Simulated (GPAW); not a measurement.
# ZrB (Fm-3m) in GPAW: single point with PBE

Aim: the single point of ZrB with PBE.

All numbers are computed with GPAW 26.7.0; they aren't measurements. Logs are shortened: lines on timing, memory, paths and dates and some standing lists are left out, and cuts for length are marked. The log counts tension as positive stress, the text compression.

### Step 1. Starting point

Symmetry: Fm-3m, No. 225, cubic system. Conventional cell: a = 4.650 Å, b = 4.650 Å, c = 4.650 Å, α = 90.00°, β = 90.00°, γ = 90.00°. Zr (site symmetry m-3m) is surrounded by 6 B at 2.33 Å. Around B (site symmetry m-3m) lie 6 Zr at 2.33 Å.

### Step 2. Single point, PBE

Input file run.py:

```python
from ase.dft.bandgap import bandgap
from ase.io import read, write
from ase.units import GPa
from gpaw import GPAW, PW

atoms = read('ZrB.xyz')

calc = GPAW(mode=PW(550),
            xc='PBE',
            kpts={'size': (8, 8, 8), 'gamma': True},
            occupations={'name': 'fermi-dirac', 'width': 0.05},
            nbands=17,
            maxiter=120,
            txt='gpaw.txt')
atoms.calc = calc
energy = atoms.get_potential_energy()
forces = atoms.get_forces()
stress = atoms.get_stress()
calc.write('gs.gpw')
write('result.traj', atoms)
print(f'Energy: {energy:.6f} eV')
print('Forces (eV/A):')
print(forces.round(4))
print('Stress (GPa):', (stress / GPa).round(3))
print('Fermi level:', round(calc.get_fermi_level(), 4), 'eV')
print(f'Gap: {bandgap(calc)[0]:.4f} eV, direct: {bandgap(calc, direct=True)[0]:.4f} eV')
```

Input file ZrB.xyz:

```xyz
2
Lattice="0.0000000000 2.3250000000 2.3250000000 2.3250000000 0.0000000000 2.3250000000 2.3250000000 2.3250000000 0.0000000000" Properties=species:S:1:pos:R:3 pbc="T T T"
Zr     0.0000000000      0.0000000000      0.0000000000
B      2.3250000000      2.3250000000      2.3250000000
```

Potentials or basis: GPAW PAW data sets (gpaw-data 1.2.1), pw.

Launch:

```console
$ OMP_NUM_THREADS=1 python run.py
```

gpaw.txt:

```text
__  _  _
 | _ |_)|_||  |
 |__||  | ||/\| - 26.7.0

Input parameters:
  mode=PW(ecut=550.0),
  kpts=MonkhorstPack(size=(8, 8, 8), gamma=True),
  maxiter=120,
  nbands=17,
  occupations=Occupations(name='fermi-dirac', width=0.05),
  xc=XC(name='PBE')

Diagonalizing LCAO Hamiltonian
Converting LCAO to pw mode

               B

       Zr

Atoms  # Å, Bohr magnetons
|   | symbol |        x |        y |        z |    initial magnetic moments |
|---|--------|----------|----------|----------|-----------------------------|
| 0 |     Zr | 0.000000 | 0.000000 | 0.000000 | ( 0.0000,  0.0000,  0.0000) |
| 1 |      B | 2.325000 | 2.325000 | 2.325000 | ( 0.0000,  0.0000,  0.0000) |

Unit cell  # Å
| periodic |        x |        y |        z |  lengths |    angles |
|----------|----------|----------|----------|----------|-----------|
|      yes | 0.000000 | 2.325000 | 2.325000 | 3.288047 | 60.000000 |
|      yes | 2.325000 | 0.000000 | 2.325000 | 3.288047 | 60.000000 |
|      yes | 2.325000 | 2.325000 | 0.000000 | 3.288047 | 60.000000 |

Number of symmetries: 48
Symmetry operations  # r_c * U_cc + t_c -> r_c
|    | kind |            matrix            |
|----|------|------------------------------|
|  0 |  σ   |  1, 0, 0,  1, 0,-1,  1,-1, 0 |
|  1 |  C2  |  1, 0, 0,  1,-1, 0,  1, 0,-1 |
|  2 |  E   |  1, 0, 0,  0, 1, 0,  0, 0, 1 |
|  3 |  σ   |  1, 0, 0,  0, 0, 1,  0, 1, 0 |
|  4 |  C4  |  1, 0,-1,  1, 0, 0,  1,-1, 0 |
|  5 |  S6  |  1, 0,-1,  1,-1, 0,  1, 0, 0 |
|  6 |  σ   |  1, 0,-1,  0, 1,-1,  0, 0,-1 |
|  7 |  C3  |  1, 0,-1,  0, 0,-1,  0, 1,-1 |
|  8 |  S6  |  1,-1, 0,  1, 0, 0,  1, 0,-1 |
|  9 |  C4  |  1,-1, 0,  1, 0,-1,  1, 0, 0 |
| 10 |  C3  |  1,-1, 0,  0,-1, 1,  0,-1, 0 |
| 11 |  σ   |  1,-1, 0,  0,-1, 0,  0,-1, 1 |
| 12 |  σ   |  0, 1, 0,  1, 0, 0,  0, 0, 1 |
| 13 |  C4  |  0, 1, 0,  0, 1,-1, -1, 1, 0 |
| 14 |  C3  |  0, 1, 0,  0, 0, 1,  1, 0, 0 |
| 15 |  S6  |  0, 1, 0, -1, 1, 0,  0, 1,-1 |
| 16 |  C2  |  0, 1,-1,  1, 0,-1,  0, 0,-1 |
| 17 |  σ   |  0, 1,-1,  0, 1, 0, -1, 1, 0 |
| 18 |  S4  |  0, 1,-1,  0, 0,-1,  1, 0,-1 |
| 19 |  C4  |  0, 1,-1, -1, 1, 0,  0, 1, 0 |
| 20 |  C3  |  0, 0, 1,  1, 0, 0,  0, 1, 0 |
| 21 |  σ   |  0, 0, 1,  0, 1, 0,  1, 0, 0 |
| 22 |  S6  |  0, 0, 1,  0,-1, 1, -1, 0, 1 |
| 23 |  C4  |  0, 0, 1, -1, 0, 1,  0,-1, 1 |
| 24 |  S4  |  0, 0,-1,  1, 0,-1,  0, 1,-1 |
| 25 |  C3  |  0, 0,-1,  0, 1,-1,  1, 0,-1 |
| 26 |  C2  |  0, 0,-1,  0,-1, 0, -1, 0, 0 |
| 27 |  S6  |  0, 0,-1, -1, 0, 0,  0,-1, 0 |
| 28 |  S4  |  0,-1, 1,  1,-1, 0,  0,-1, 0 |
| 29 |  C4  |  0,-1, 1,  0, 0, 1, -1, 0, 1 |
| 30 |  C2  |  0,-1, 1,  0,-1, 0,  1,-1, 0 |
| 31 |  σ   |  0,-1, 1, -1, 0, 1,  0, 0, 1 |
| 32 |  C3  |  0,-1, 0,  1,-1, 0,  0,-1, 1 |
| 33 |  S6  |  0,-1, 0,  0, 0,-1, -1, 0, 0 |
| 34 |  S4  |  0,-1, 0,  0,-1, 1,  1,-1, 0 |
| 35 |  C2  |  0,-1, 0, -1, 0, 0,  0, 0,-1 |
| 36 |  C2  | -1, 1, 0,  0, 1, 0,  0, 1,-1 |
| 37 |  S6  | -1, 1, 0,  0, 1,-1,  0, 1, 0 |
| 38 |  S4  | -1, 1, 0, -1, 0, 1, -1, 0, 0 |
| 39 |  C3  | -1, 1, 0, -1, 0, 0, -1, 0, 1 |
| 40 |  S6  | -1, 0, 1,  0, 0, 1,  0,-1, 1 |
| 41 |  C2  | -1, 0, 1,  0,-1, 1,  0, 0, 1 |
| 42 |  C3  | -1, 0, 1, -1, 1, 0, -1, 0, 0 |
| 43 |  S4  | -1, 0, 1, -1, 0, 0, -1, 1, 0 |
| 44 |  C2  | -1, 0, 0,  0, 0,-1,  0,-1, 0 |
| 45 |  i   | -1, 0, 0,  0,-1, 0,  0, 0,-1 |
| 46 |  σ   | -1, 0, 0, -1, 1, 0, -1, 0, 1 |
| 47 |  C2  | -1, 0, 0, -1, 0, 1, -1, 1, 0 |

BZ-sampling:
  Number of BZ points: 512
  Number of IBZ points: 29

  Monkhorst-Pack size: [8, 8, 8]
  Monkhorst-Pack shift: [0.0625, 0.0625, 0.0625]

K-points  # in reciprocal-cell coordinates
|     |                                coordinates |     weight |
|-----|--------------------------------------------|------------|
|   0 | (  0.00000000,   0.00000000,   0.00000000) | 0.00195312 |
|   1 | (  0.12500000,   0.12500000,   0.00000000) | 0.01171875 |
|   2 | (  0.12500000,   0.12500000,   0.12500000) | 0.01562500 |
|   3 | (  0.25000000,   0.12500000,   0.12500000) | 0.02343750 |
|   4 | (  0.25000000,   0.25000000,   0.00000000) | 0.01171875 |
|   5 | (  0.25000000,   0.25000000,   0.12500000) | 0.04687500 |
|   6 | (  0.25000000,   0.25000000,   0.25000000) | 0.01562500 |
|   7 | (  0.37500000,   0.25000000,  -0.37500000) | 0.04687500 |
|   8 | (  0.37500000,   0.25000000,   0.12500000) | 0.04687500 |
|   9 | (  0.37500000,   0.25000000,   0.25000000) | 0.04687500 |
| ... |                                            |            |
|  28 | (  0.50000000,   0.50000000,   0.50000000) | 0.00781250 |

Plane wave coefficients: 754
Cutoff: 550.0 eV

Spin-components: 1 (collinear spins)
Bands:           17
Projectors:      11
Spin-degeneracy: 2
Datatype:        complex128

Parallelization:
  kpt:    1
  domain: 1
  band:   1

Density:
  Valence electrons: 15.0
  Components: 1
  Grid points: [18 18 18]
  Charge: 0.0  # |e|

Potential:
  Grid points: [18 18 18]

species:
  Zr:
    name:    Zirconium
    Z:       40.0
    valence: 12
    core:    28
    charge:  0.0  # [|e|]
    compensation charges:
      type: gauss
      rc: 0.40  # [Å]
      lmax: 2
    cutoffs:
      filter: 2.39  # [Å]
      core: 1.59  # [Å]
    projectors
    | kind |    occ | energy [eV] | rcut [Å] |
    |------|--------|-------------|----------|
    |   4s |  2.000 |     -54.478 |    1.323 |
    |   5s |  2.000 |      -4.438 |    1.323 |
    |   4p |  6.000 |     -32.467 |    1.334 |
    |   5p |  0.000 |      -1.470 |    1.334 |
    |   4d |  2.000 |      -3.600 |    1.244 |
    |    d |        |      23.611 |    1.244 |

    Using partial waves for Zr as LCAO basis

  B:
    name:    Boron
    Z:       5.0
    valence: 3
    core:    2
    charge:  0.0  # [|e|]
    compensation charges:
      type: gauss
      rc: 0.20  # [Å]
      lmax: 2
    cutoffs:
      filter: 1.14  # [Å]
      core: 1.38  # [Å]
    projectors
    | kind |    occ | energy [eV] | rcut [Å] |
    |------|--------|-------------|----------|
    |   2s |  2.000 |      -9.443 |    0.635 |
    |   2p |  1.000 |      -3.606 |    0.635 |
    |    s |        |      17.768 |    0.635 |
    |    p |        |      23.605 |    0.635 |
    |    d |        |       0.000 |    0.635 |

    Using partial waves for B as LCAO basis

Reference energy: -98563.060802  # eV

eigensolver:
  PPCG
  Converge bands: occupied
  niter=2

density mixing:
  MSR1-Mixer
  Pratt-step length: 0.05
  Maximum mixing coefficient: 0.75
  Old densities: 10
  SVD Regularization: 0.005
  Good broyden scale: 1.0
  Trust region scale: 1.0
  Backstep threshold: 4.0
  History deletion threshold: 6.0
  Fourier metric: weight=20.0, sigma=0.015

occupation numbers:
  Fermi-Dirac:
    width: 0.0500  # eV

poisson solver:
  ecut: 4400.0  # eV

xc functional:
  name: PBE with 2 nearest neighbor stencil

convergence criteria:
- Maximum [total energy] change in last 3 cyles: 0.0005 eV / valence electron
- Maximum integral of absolute [dens]ity change: 0.0001 electrons / valence electron
- Maximum integral of absolute [eigenst]ate change: 4e-08 eV^2 / valence electron
maximum number of iterations: 120

SCF iterations
|iter     | |      energy | eigst |  dens |
|---------|-|-------------|-------|-------|
|iter:   1| |  -15.310119 | +0.12 |       |
|iter:   2| |  -15.107750 | -1.82 | -0.99 |
|iter:   3| |  -14.472982 | -1.27 | -1.04 |
|iter:   4| |  -14.481256 | -3.24 | -1.84 |
|iter:   5| |  -14.484676 | -3.78 | -2.13 |
|iter:   6| |  -14.484675c| -6.00 | -3.79 |
|iter:   7| |  -14.484676c| -7.17 | -4.21c|
|iter:   8| |  -14.484676c| -8.79c| -5.49c|

Converged in 8 steps
Energy contributions relative to reference atoms: (reference = -98563.060802)

Energy contributions:
  Kinetic:          28.464492
  Coulomb:         -25.211819
  Zero:              0.366178
  External:          0.000000
  Xc:              -18.097956
  Entropy:          -0.011140
  Spinorbit:         0.000000
  ----------------------------
  Free energy:     -14.490246
  Extrapolated:    -14.484676

dipole moment: (-16.920371, -16.920371, -16.920371)  # |e|*Ang

Fermi level: 10.112
Eigenvalues  # (at kpt = [0.000, 0.000, 0.000])
| band index |      eig [eV] | occ [0-2] |
|------------|---------------|-----------|
|          0 |       -36.686 |     2.000 |
|          1 |       -14.442 |     2.000 |
|          2 |       -14.442 |     2.000 |
|          3 |       -14.442 |     2.000 |
|          4 |         1.762 |     2.000 |
|          5 |        12.006 |     0.000 |
|          6 |        12.006 |     0.000 |
|          7 |        12.006 |     0.000 |
|          8 |        13.795 |     0.000 |
|          9 |        13.795 |     0.000 |
|         10 |        13.906 |     0.000 |
|         11 |        13.906 |     0.000 |
|         12 |        13.906 |     0.000 |
|        ... |               |           |
|         16 |        33.822 |     0.000 |

No gap
No difference between direct/indirect transitions

Forces  # eV/Ang
|        x |       y |        z |
|----------|---------|----------|
| -0.00000 | 0.00000 |  0.00000 |  # Zr   0
| -0.00000 | 0.00000 | -0.00000 |  # B    1

Stress tensor  # eV/Ang^3
|         x |         y |         z |
|-----------|-----------|-----------|
| -0.213290 |  0.000000 |  0.000000 |
|  0.000000 | -0.213290 | -0.000000 |
|  0.000000 | -0.000000 | -0.213290 |

# Writing to gs.gpw (mode='')
```

It took 9.3 s on 1 thread of Arm Neoverse V1, shared host; peak memory 0.13 GiB.

These settings aren't checked as converged: the numbers below hold their error.

Results:

- Free energy: -14.4902 eV
- Pressure: 34.2 GPa
- Band gap on the k mesh: none (metal or under the smearing width)

Caveat: the cutoff is short for stress and forces, so pressures can be off by a GPa or more; the pressure on the cell as given is tens of GPa.
